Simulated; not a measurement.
Geometry optimisation, DFT PBEsol, scalar-relativistic, plane waves, PAW.

Input:

```yaml
accuracy: low
crystal:
  lattice:
    - [0.0, 9.174, 5.449]
    - [5.138, 0.0, 5.449]
    - [5.138, 9.174, 0.0]
  atoms:
    - { symbol: Ti, position: [0.44725, 0.45555, 0.68165] }
    - { symbol: Ti, position: [0.91555, 0.18165, 0.45555] }
    - { symbol: Ti, position: [0.18165, 0.41555, 0.44725] }
    - { symbol: Ti, position: [0.45555, 0.94725, 0.41555] }
    - { symbol: Ti, position: [0.05275, 0.04445, 0.81835] }
    - { symbol: Ti, position: [0.58445, 0.31835, 0.04445] }
    - { symbol: Ti, position: [0.31835, 0.08445, 0.05275] }
    - { symbol: Ti, position: [0.04445, 0.55275, 0.08445] }
    - { symbol: O, position: [0.02195, 0.82895, 0.98755] }
    - { symbol: O, position: [0.16155, 0.98755, 0.32895] }
    - { symbol: O, position: [0.48755, 0.16155, 0.02195] }
    - { symbol: O, position: [0.32895, 0.02195, 0.66155] }
    - { symbol: O, position: [0.47805, 0.67105, 0.51245] }
    - { symbol: O, position: [0.33845, 0.51245, 0.17105] }
    - { symbol: O, position: [0.01245, 0.33845, 0.47805] }
    - { symbol: O, position: [0.17105, 0.47805, 0.83845] }
    - { symbol: O, position: [0.3285, 0.5605, 0.9029] }
    - { symbol: O, position: [0.7081, 0.4029, 0.5605] }
    - { symbol: O, position: [0.4029, 0.2081, 0.3285] }
    - { symbol: O, position: [0.5605, 0.8285, 0.2081] }
    - { symbol: O, position: [0.1715, 0.9395, 0.5971] }
    - { symbol: O, position: [0.7919, 0.0971, 0.9395] }
    - { symbol: O, position: [0.0971, 0.2919, 0.1715] }
    - { symbol: O, position: [0.9395, 0.6715, 0.2919] }
    - { symbol: Ti, position: [0.94725, 0.95555, 0.18165] }
    - { symbol: Ti, position: [0.41555, 0.68165, 0.95555] }
    - { symbol: Ti, position: [0.68165, 0.91555, 0.94725] }
    - { symbol: Ti, position: [0.95555, 0.44725, 0.91555] }
    - { symbol: Ti, position: [0.55275, 0.54445, 0.31835] }
    - { symbol: Ti, position: [0.08445, 0.81835, 0.54445] }
    - { symbol: Ti, position: [0.81835, 0.58445, 0.55275] }
    - { symbol: Ti, position: [0.54445, 0.05275, 0.58445] }
    - { symbol: O, position: [0.52195, 0.32895, 0.48755] }
    - { symbol: O, position: [0.66155, 0.48755, 0.82895] }
    - { symbol: O, position: [0.98755, 0.66155, 0.52195] }
    - { symbol: O, position: [0.82895, 0.52195, 0.16155] }
    - { symbol: O, position: [0.97805, 0.17105, 0.01245] }
    - { symbol: O, position: [0.83845, 0.01245, 0.67105] }
    - { symbol: O, position: [0.51245, 0.83845, 0.97805] }
    - { symbol: O, position: [0.67105, 0.97805, 0.33845] }
    - { symbol: O, position: [0.8285, 0.0605, 0.4029] }
    - { symbol: O, position: [0.2081, 0.9029, 0.0605] }
    - { symbol: O, position: [0.9029, 0.7081, 0.8285] }
    - { symbol: O, position: [0.0605, 0.3285, 0.7081] }
    - { symbol: O, position: [0.6715, 0.4395, 0.0971] }
    - { symbol: O, position: [0.2919, 0.5971, 0.4395] }
    - { symbol: O, position: [0.5971, 0.7919, 0.6715] }
    - { symbol: O, position: [0.4395, 0.1715, 0.7919] }
    - { symbol: In, position: [0.9084083, 0.2584558, 0.2069752], spin: 1.0 }
magnetization:
  spin_polarized: true
basis:
  ecutwfc: 420.0
kpoints:
  mp_grid: { grid: [1, 1, 1] }
hamiltonian:
  xc: pbesol
  pseudopotentials: { kind: paw, paw: { folder: soft_1 } }
scf:
  occupations: { method: fermi_dirac, width: 0.05 }
  lower_state_search: "off"
relax:
  f_tol: 0.08
  max_steps: 25
  adjacent_minimum: "off"
```

Launched with:

```bash
$ dft run input.yaml --threads 4 --pin off --max-ram 10240MiB --backend cpu --events-out ev --progress --plain --runs-dir out
```

Task: Where does it end, and by what steps?

Result: The run converged. Limits of this set-up: coarse k mesh, PAW files made for another functional, a small cell, in which the defect meets its images, a typed lattice constant that wasn't relaxed here, low accuracy level. After 8 steps the energy has fallen by 6.607 eV; In49 moved furthest, 0.56 Å. The start is strongly strained (largest force component 8 eV/Å). Joined: O18–In49 (2.94 → 2.48 Å).

| step | energy less start (eV) | largest force component (eV/Å) | accepted |
| --- | --- | --- | --- |
| 0 | 0.0000 | 8.209 | yes |
| 1 | -4.7070 | 3.735 | yes |
| 2 | -6.1363 | 0.990 | yes |
| 3 | -6.4893 | 0.581 | yes |
| 4 | -6.4085 | 1.142 | no |
| 5 | -6.5770 | 0.260 | yes |
| 6 | -6.6042 | 0.114 | yes |
| 7 | -6.6009 | 0.111 | no |
| 8 | -6.6075 | 0.038 | yes |

```xyz
49
Lattice="0.0000 9.1740 5.4490 5.1380 0.0000 5.4490 5.1380 9.1740 0.0000" Properties=species:S:1:pos:R:3
Ti 5.806 10.297 4.890
Ti 3.284 12.800 6.016
Ti 4.425 5.738 3.328
Ti 7.077 8.031 7.648
Ti 4.495 7.967 0.588
Ti 1.878 5.800 4.886
Ti 0.686 3.418 2.152
Ti 3.219 1.210 3.510
O 9.211 9.209 4.693
O 6.730 4.514 6.246
O 0.965 4.666 3.533
O 3.543 9.090 1.909
O 6.072 9.057 6.280
O 3.524 4.682 4.636
O 4.185 4.559 1.895
O 6.678 9.243 3.553
O 7.418 11.322 4.871
O 4.805 11.594 6.046
O 2.786 6.731 3.357
O 5.430 6.986 7.570
O 7.939 7.054 6.058
O 5.362 15.896 4.846
O 2.340 2.425 2.069
O 4.849 11.354 8.685
Ti 5.584 10.397 10.177
Ti 8.406 12.645 6.028
Ti 9.638 14.922 8.743
Ti 6.966 17.051 7.737
Ti 4.557 7.797 6.100
Ti 7.037 5.804 4.886
Ti 5.830 12.624 7.592
Ti 3.257 10.444 3.152
O 4.137 9.228 4.667
O 6.726 13.676 6.231
O 6.099 13.862 8.968
O 3.608 8.955 7.577
O 1.001 9.076 6.269
O 3.552 13.909 4.622
O 9.312 13.664 7.369
O 6.753 9.315 8.982
O 2.299 11.460 4.705
O 4.897 2.458 6.041
O 7.928 15.856 8.788
O 5.330 7.038 2.163
O 2.792 7.065 6.095
O 5.360 6.698 4.845
O 7.470 11.640 7.512
O 4.920 11.288 3.315
In 2.849 10.067 6.079
```

Whether the end is a true minimum wasn't checked by a vibrational analysis.

Run time: 84 s on 4 threads of Arm Neoverse V1 (shared host), peak memory 1.1 GiB.
